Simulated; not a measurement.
**NaTl: a listed cell, distorted in several ways**

Aim: see how energy, forces, stress and gap of NaTl answer to random distortions, further strains and shifts, other functionals. Nothing is relaxed unless a step says so.

Program: an electronic-structure code. Level of theory: DFT PBEsol, scalar-relativistic, plane waves, PAW. These are calculated values, not measurements.

1 further run of the same task is left out (set aside as unsound or not needed).

## Step 1: The structure to begin with

The structure is cubic, space group Fd-3m (No. 227). The conventional cell has a = 7.471 Å, b = 7.471 Å, c = 7.471 Å, α = 90.00°, β = 90.00°, γ = 90.00°. Na (site symmetry -43m) is surrounded by 4 Na at 3.23 Å and 4 Tl at 3.23 Å. Around Tl (site symmetry -43m) lie 4 Na at 3.23 Å and 4 Tl at 3.23 Å.

Structure file:

```cif
data_structure
_symmetry_space_group_name_H-M 'Fd-3m:1'
_symmetry_Int_Tables_number 227
_cell_length_a 7.4706
_cell_length_b 7.4706
_cell_length_c 7.4706
_cell_angle_alpha 90.000
_cell_angle_beta 90.000
_cell_angle_gamma 90.000
_cell_volume 416.93
loop_
_atom_site_label
_atom_site_type_symbol
_atom_site_symmetry_multiplicity
_atom_site_Wyckoff_symbol
_atom_site_fract_x
_atom_site_fract_y
_atom_site_fract_z
_atom_site_occupancy
Na1 Na 8 a 0.50000 0.00000 0.50000 1
Tl1 Tl 8 b 0.00000 0.00000 0.50000 1
```

The structure comes from the Crystallography Open Database.

## Step 2: A change within a subgroup

Against the listed cell: strain xx, yy, zz, yz, xz, xy = -2.5, -4.0, -2.5, +0.0, +0.0, +0.0 %; atoms moved by 0.06 Å root mean square, at most 0.06 Å.

input.yaml reads:

```yaml
crystal:
  lattice:
    - [0.0, 3.587718297, 3.643747797]
    - [3.643747797, 0.0, 3.643747797]
    - [3.643747797, 3.587718297, 0.0]
  atoms:
    - { symbol: Na, position: [0.4919685166, 0.5080314834, 0.4919685166] }
    - { symbol: Na, position: [0.7419685166, 0.7580314834, 0.7419685166] }
    - { symbol: Tl, position: [0.0080314834, -0.0080314834, 0.0080314834] }
    - { symbol: Tl, position: [0.2580314834, 0.2419685166, 0.2580314834] }
basis:
  ecutwfc: 420
kpoints:
  mp_grid: { grid: [10, 10, 10] }
hamiltonian:
  xc: pbesol
scf:
  occupations: { method: gaussian, width: 0.1 }
output:
  forces: true
  stress: true
  eigenvalues: true
```

On the command line:

```
$ dft run input.yaml --threads 1 --pin off --max-ram 1331MiB --backend cpu --events-out ev --progress --plain --runs-dir out
```

Log, shortened:

```text
Warning: RAYON_NUM_THREADS=1 ignored (pool sized by the plan → 1); use --threads N
[...]
Pseudopotentials: kind: paw
Pseudopotential: Na, paw, valence charge 9, recommended cutoff 420 eV (normal), Na.paw
Pseudopotential: Tl, paw, valence charge 13, recommended cutoff 420 eV (normal), Tl.paw
Functional definition: PBEsol
[...]
Crystal: 4 atoms, lattice volume = 95.268 Å³
Basis set: ecut = 420 eV, 1883 PW (Γ), exchange–correlation on 72×72×72 points (8 copies of the dense FFT grid, shifted against one another)
Bands: 27, of which v1, the nominal top of the filled ones, is band 22 counted from 1 (21 counted from 0)
Symmetry: 8 space group operations
Space group: I41md (ITA 109), of the structure as read, at distance tolerance 4.6e-5 Å
k-points: 102 of 1000 (time reversal used)
[...]
SCF iter   1: F=—  HF=-25543.539165 eV  |F-HF|=—  |Δ(HF+E_count)|=         —  Δρ=2.83e-3  dr2=5.44e-3  ethr=1.77e-3  ⟨swp⟩=5.8  Hψ=11154  notcnv=0
[...]
SCF iter   7: F=-25543.532262 eV  HF=-25543.532263 eV  |F-HF|=2.02e-8  |Δ(HF+E_count)|=   4.62e-7  Δρ=4.19e-6  dr2=3.63e-8  ethr=2.27e-10  ⟨swp⟩=4.8  Hψ=12106  notcnv=0
[...]
SCF converged after 7 iterations
Free energy (F): -25543.532262 eV
[...]
E sigma→0 (E₀):  -25543.530088 eV
Entropy (-TS):   -0.004349 eV (-1.087 meV/atom)
Fermi energy:    8.687125 eV
[...]
--- Forces (eV/Å), atoms counted from 1 ---
  atom   1  Na    -0.00000000     0.15307184     0.00000000
  atom   2  Na     0.00000000     0.15307184    -0.00000000
  atom   3  Tl     0.00000000    -0.15307894     0.00000000
  atom   4  Tl     0.00000000    -0.15307894    -0.00000000
[...]
--- Stress (GPa, compression-positive) ---
        2.732194       0.000000       0.000000
        0.000000       2.902176       0.000000
        0.000000       0.000000       2.732194
  P = ⅓ Tr σ = 2.7889 GPa (27.889 kbar)
--- Band table (eV; the first three rows and the last of 102) ---
  k-point 0: bands = ["-44.1570", "-44.1435", "-16.2740", "-16.2740", "-16.2707", "-16.2209", "-16.2209", "-16.2202", "-3.3962", "-3.3833", "-3.3833", "-3.3541", "-3.3462", "-2.9052", "-2.9052", "-2.8949", "-2.8184", "-2.8109", "-0.8114", "6.1779", "9.4574", "9.4574", "9.4996", "10.3338", [...]
[...]
```

Wall time 12 s (1 thread of an x86-64 CPU, shared host); peak memory 0.57 GiB.

## Step 3: A change within the space group

Against the listed cell: strain xx, yy, zz, yz, xz, xy = +3.1, +3.1, +3.1, +0.0, +0.0, +0.0 %.

input.yaml reads:

```yaml
crystal:
  lattice:
    - [0.0, 3.852700479, 3.852700479]
    - [3.852700479, 0.0, 3.852700479]
    - [3.852700479, 3.852700479, 0.0]
  atoms:
    - { symbol: Na, position: [0.5, 0.5, 0.5] }
    - { symbol: Na, position: [0.75, 0.75, 0.75] }
    - { symbol: Tl, position: [0.0, 0.0, 0.0] }
    - { symbol: Tl, position: [0.25, 0.25, 0.25] }
basis:
  ecutwfc: 420
kpoints:
  mp_grid: { grid: [10, 10, 10] }
hamiltonian:
  xc: pbesol
scf:
  occupations: { method: gaussian, width: 0.1 }
output:
  forces: true
  stress: true
  eigenvalues: true
  populations: true
```

On the command line:

```
$ dft run input.yaml --threads 1 --pin off --max-ram 1331MiB --backend cpu --events-out ev --progress --plain --runs-dir out
```

Log, shortened:

```text
Warning: RAYON_NUM_THREADS=1 ignored (pool sized by the plan → 1); use --threads N
[...]
Pseudopotentials: kind: paw
Pseudopotential: Na, paw, valence charge 9, recommended cutoff 420 eV (normal), Na.paw
Pseudopotential: Tl, paw, valence charge 13, recommended cutoff 420 eV (normal), Tl.paw
Functional definition: PBEsol
[...]
Crystal: 4 atoms, lattice volume = 114.374 Å³
Basis set: ecut = 420 eV, 2229 PW (Γ), exchange–correlation on 80×80×80 points (8 copies of the dense FFT grid, shifted against one another)
Bands: 27, of which v1, the nominal top of the filled ones, is band 22 counted from 1 (21 counted from 0)
Symmetry: 48 space group operations
Space group: Fd-3m (ITA 227), of the structure as read, at distance tolerance 4.9e-5 Å
k-points: 47 of 1000
[...]
SCF iter   1: F=—  HF=-25543.574261 eV  |F-HF|=—  |Δ(HF+E_count)|=         —  Δρ=2.01e-3  dr2=4.18e-3  ethr=1.77e-3  ⟨swp⟩=5.7  Hψ=5073  notcnv=0
[...]
SCF converged after 7 iterations
Free energy (F): -25543.568501 eV
[...]
E sigma→0 (E₀):  -25543.564218 eV
Entropy (-TS):   -0.008566 eV (-2.142 meV/atom)
Fermi energy:    6.633622 eV
[...]
--- Forces (eV/Å), atoms counted from 1 ---
  atom   1  Na    -0.00000000     0.00000000     0.00000000
  atom   2  Na    -0.00000000    -0.00000000    -0.00000000
  atom   3  Tl    -0.00000000    -0.00000000    -0.00000000
  atom   4  Tl     0.00000000     0.00000000     0.00000000
[...]
--- Stress (GPa, compression-positive) ---
       -1.613182       0.000000       0.000000
        0.000000      -1.613182       0.000000
       -0.000000       0.000000      -1.613182
  P = ⅓ Tr σ = -1.6132 GPa (-16.132 kbar)
--- Band table (eV; the first three rows and the last of 47) ---
[... band rows left out ...]
[...]
--- Löwdin populations: 4 sites ---
  site symbol       q [e]
     0     Na      8.3276
     1     Na      8.3276
     2     Tl     13.6436
     3     Tl     13.6436
  spilling = 0.001312 (of n_electrons = 44.000000)
```

Run time: 5.8 s. Hardware: 1 thread of an x86-64 CPU, shared host; peak memory 0.53 GiB.

Per atom:

```csv
atom,Löwdin electrons
Na1,8.33
Na2,8.33
Tl3,13.64
Tl4,13.64
```

## Step 4: A distortion of lower symmetry

What differs from the listed cell: strain xx, yy, zz, yz, xz, xy = +4.1, +4.1, +5.6, +1.0, +1.0, +0.3 %; atoms moved by 0.06 Å root mean square, at most 0.08 Å.

input.yaml reads:

```yaml
crystal:
  lattice:
    - [0.047400957, 3.92318559, 3.97921509]
    - [3.92318559, 0.047400957, 3.97921509]
    - [3.898569963, 3.898569963, 0.072016584]
  atoms:
    - { symbol: Na, position: [0.5002212907, 0.4996275938, 0.5149551944] }
    - { symbol: Na, position: [0.7503724062, 0.7497787093, 0.7350448056] }
    - { symbol: Tl, position: [0.0039523148, 0.0045460117, -0.004812088] }
    - { symbol: Tl, position: [0.2454539883, 0.2460476852, 0.254812088] }
basis:
  ecutwfc: 420
kpoints:
  mp_grid: { grid: [8, 8, 8] }
hamiltonian:
  xc: pbesol
scf:
  occupations: { method: gaussian, width: 0.1 }
output:
  forces: true
  stress: true
  eigenvalues: true
```

On the command line:

```
$ dft run input.yaml --threads 1 --pin off --max-ram 1331MiB --backend cpu --events-out ev --progress --plain --runs-dir out
```

Log, shortened:

```text
Warning: RAYON_NUM_THREADS=1 ignored (pool sized by the plan → 1); use --threads N
[...]
Pseudopotentials: kind: paw
Pseudopotential: Na, paw, valence charge 9, recommended cutoff 420 eV (normal), Na.paw
Pseudopotential: Tl, paw, valence charge 13, recommended cutoff 420 eV (normal), Tl.paw
Functional definition: PBEsol
[...]
Crystal: 4 atoms, lattice volume = 119.144 Å³
Basis set: ecut = 420 eV, 2317 PW (Γ), exchange–correlation on 80×80×80 points (8 copies of the dense FFT grid, shifted against one another)
Bands: 27, of which v1, the nominal top of the filled ones, is band 22 counted from 1 (21 counted from 0)
Symmetry: 2 space group operations
Space group: C2 (ITA 5), of the structure as read, at distance tolerance 4.9e-5 Å
k-points: 150 of 512 (time reversal used)
[...]
SCF iter   1: F=—  HF=-25543.506250 eV  |F-HF|=—  |Δ(HF+E_count)|=         —  Δρ=1.87e-3  dr2=4.50e-3  ethr=1.77e-3  ⟨swp⟩=5.7  Hψ=16180  notcnv=0
[...]
SCF iter   7: F=-25543.500523 eV  HF=-25543.500523 eV  |F-HF|=2.48e-9  |Δ(HF+E_count)|=   1.62e-7  Δρ=3.06e-6  dr2=1.81e-8  ethr=2.27e-10  ⟨swp⟩=5.9  Hψ=17285  notcnv=0
[...]
SCF converged after 7 iterations
Free energy (F): -25543.500523 eV
[...]
E sigma→0 (E₀):  -25543.496401 eV
Entropy (-TS):   -0.008243 eV (-2.061 meV/atom)
Fermi energy:    6.246194 eV
[...]
--- Forces (eV/Å), atoms counted from 1 ---
  atom   1  Na    -0.06974808    -0.07261708    -0.01443741
  atom   2  Na     0.07261708     0.06974808     0.01443741
  atom   3  Tl    -0.03394948    -0.03108085    -0.05859003
  atom   4  Tl     0.03108085     0.03394948     0.05859003
[...]
--- Stress (GPa, compression-positive) ---
       -2.018122      -0.091155      -0.156791
       -0.091155      -2.018122      -0.156791
       -0.156791      -0.156791      -2.061336
  P = ⅓ Tr σ = -2.0325 GPa (-20.325 kbar)
--- Band table (eV; the first three rows and the last of 150) ---
[... band rows left out ...]
[...]
```

Wall time 21 s (1 thread of an x86-64 CPU, shared host); peak memory 0.71 GiB.

## Step 5: Functional and cell changed: PBE

What differs from the listed cell: strain xx, yy, zz, yz, xz, xy = -2.6, -2.6, -2.6, +0.0, +0.0, +0.0 %.

input.yaml reads:

```yaml
crystal:
  lattice:
    - [0.0, 3.63967632, 3.63967632]
    - [3.63967632, 0.0, 3.63967632]
    - [3.63967632, 3.63967632, 0.0]
  atoms:
    - { symbol: Na, position: [0.5, 0.5, 0.5] }
    - { symbol: Na, position: [0.75, 0.75, 0.75] }
    - { symbol: Tl, position: [0.0, 0.0, 0.0] }
    - { symbol: Tl, position: [0.25, 0.25, 0.25] }
basis:
  ecutwfc: 420
kpoints:
  mp_grid: { grid: [10, 10, 10] }
hamiltonian:
  xc: pbe
scf:
  occupations: { method: gaussian, width: 0.1 }
output:
  forces: true
  stress: true
  eigenvalues: true
```

On the command line:

```
$ dft run input.yaml --threads 1 --pin off --max-ram 1331MiB --backend cpu --events-out ev --progress --plain --runs-dir out
```

Log, shortened:

```text
Warning: RAYON_NUM_THREADS=1 ignored (pool sized by the plan → 1); use --threads N
[...]
Pseudopotentials: kind: paw
Pseudopotential: Na, paw, valence charge 9, recommended cutoff 420 eV (normal), Na.paw
Pseudopotential: Tl, paw, valence charge 13, recommended cutoff 420 eV (normal), Tl.paw
Functional definition: PBE
[...]
Crystal: 4 atoms, lattice volume = 96.431 Å³
Basis set: ecut = 420 eV, 1893 PW (Γ), exchange–correlation on 72×72×72 points (8 copies of the dense FFT grid, shifted against one another)
Bands: 27, of which v1, the nominal top of the filled ones, is band 22 counted from 1 (21 counted from 0)
Symmetry: 48 space group operations
Space group: Fd-3m (ITA 227), of the structure as read, at distance tolerance 4.6e-5 Å
k-points: 47 of 1000
[...]
SCF iter   1: F=—  HF=-25861.425585 eV  |F-HF|=—  |Δ(HF+E_count)|=         —  Δρ=7.14e-4  dr2=8.15e-4  ethr=1.77e-3  ⟨swp⟩=5.9  Hψ=5219  notcnv=0
[...]
SCF iter   7: F=-25861.422260 eV  HF=-25861.422260 eV  |F-HF|=4.49e-9  |Δ(HF+E_count)|=   3.24e-8  Δρ=3.65e-6  dr2=6.53e-9  ethr=2.27e-10  ⟨swp⟩=5.9  Hψ=4438  notcnv=0
[...]
SCF converged after 7 iterations
Free energy (F): -25861.422260 eV
[...]
E sigma→0 (E₀):  -25861.420363 eV
Entropy (-TS):   -0.003794 eV (-0.948 meV/atom)
Fermi energy:    8.692533 eV
[...]
--- Forces (eV/Å), atoms counted from 1 ---
  atom   1  Na    -0.00000000     0.00000000    -0.00000000
  atom   2  Na    -0.00000000    -0.00000000     0.00000000
  atom   3  Tl     0.00000000     0.00000000     0.00000000
  atom   4  Tl     0.00000000     0.00000000     0.00000000
[...]
--- Stress (GPa, compression-positive) ---
        4.311467       0.000000       0.000000
        0.000000       4.311467       0.000000
       -0.000000       0.000000       4.311467
  P = ⅓ Tr σ = 4.3115 GPa (43.115 kbar)
--- Band table (eV; the first three rows and the last of 47) ---
[... band rows left out ...]
[...]
```

Wall time 3.5 s (1 thread of an x86-64 CPU, shared host); peak memory 0.52 GiB.

(Part 1 of 2 ends here.)
